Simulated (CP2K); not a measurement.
# GaGe under changes of volume

One of the cells (24.335 Å³/atom); the others are scaled copies at fixed shape and fractional positions:

```
Ge Ga
1.0
     4.09817    0.00000    0.00000
     2.04909    3.54912    0.00000
     2.04909    1.18304    3.34614
Ge Ga
1 1
Direct
  0.00000 0.00000 0.00000
  0.25000 0.25000 0.25000
```

The cell comes from a database or a generator and needn't be the stable form of this composition.

- Program: CP2K 2026.2
- Functional: PBEsol
- Potentials or basis: POTENTIAL_UZH Ge GTH-PBE-q4, Ga GTH-PBE-q13; TZVP-MOLOPT-PBE-GTH basis
- Density cutoff: 6123 eV
- k mesh: 8 × 8 × 8
- Occupations: fermi-dirac, width 0.05 eV
- Spin: no spin polarisation

```tsv
volume (Å³/atom)	energy over the lowest point (meV/atom)	pressure (GPa)
22.875	6.74	2.4
23.361	1.49	1.1
23.848	0.00	-0.1
24.335	?	?
24.821	6.65	-2.0
25.308	14.06	-2.8
25.795	23.78	-3.5
```

What does the run at 24.335 Å³/atom give?

Energy over the lowest point 1.85 meV/atom; pressure -1.1 GPa.

Worked out: A Birch-Murnaghan fit of order 3 (a polynomial in V^(-2/3)) to the other rows has its minimum at 23.81 Å³/atom with B0 = V·E''(V) = 54 GPa and B' = 5.0. It gives 1.85 meV/atom at 24.335 Å³/atom, against the run's 1.85, and -dE/dV = -1.1 GPa, against -1.1.

Energies are extrapolated to zero smearing.

Caveats: the potentials were made for another functional, which shifts forces and pressure; the basis of atomic orbitals isn't converged, which shifts pressures, moduli and gaps; the run breaks the cell's symmetry a little (some runs).

Run times: 7 timed runs behind this (PBEsol single point; inputs of 2 atoms) took 31 to 45 s of wall time each (median 34 s), on one thread of Arm Neoverse V1. Launch command: `OMP_NUM_THREADS=1 cp2k.psmp -i gage_eos.inp -o gage_eos.out`. The hosts were shared, so the times are rough.
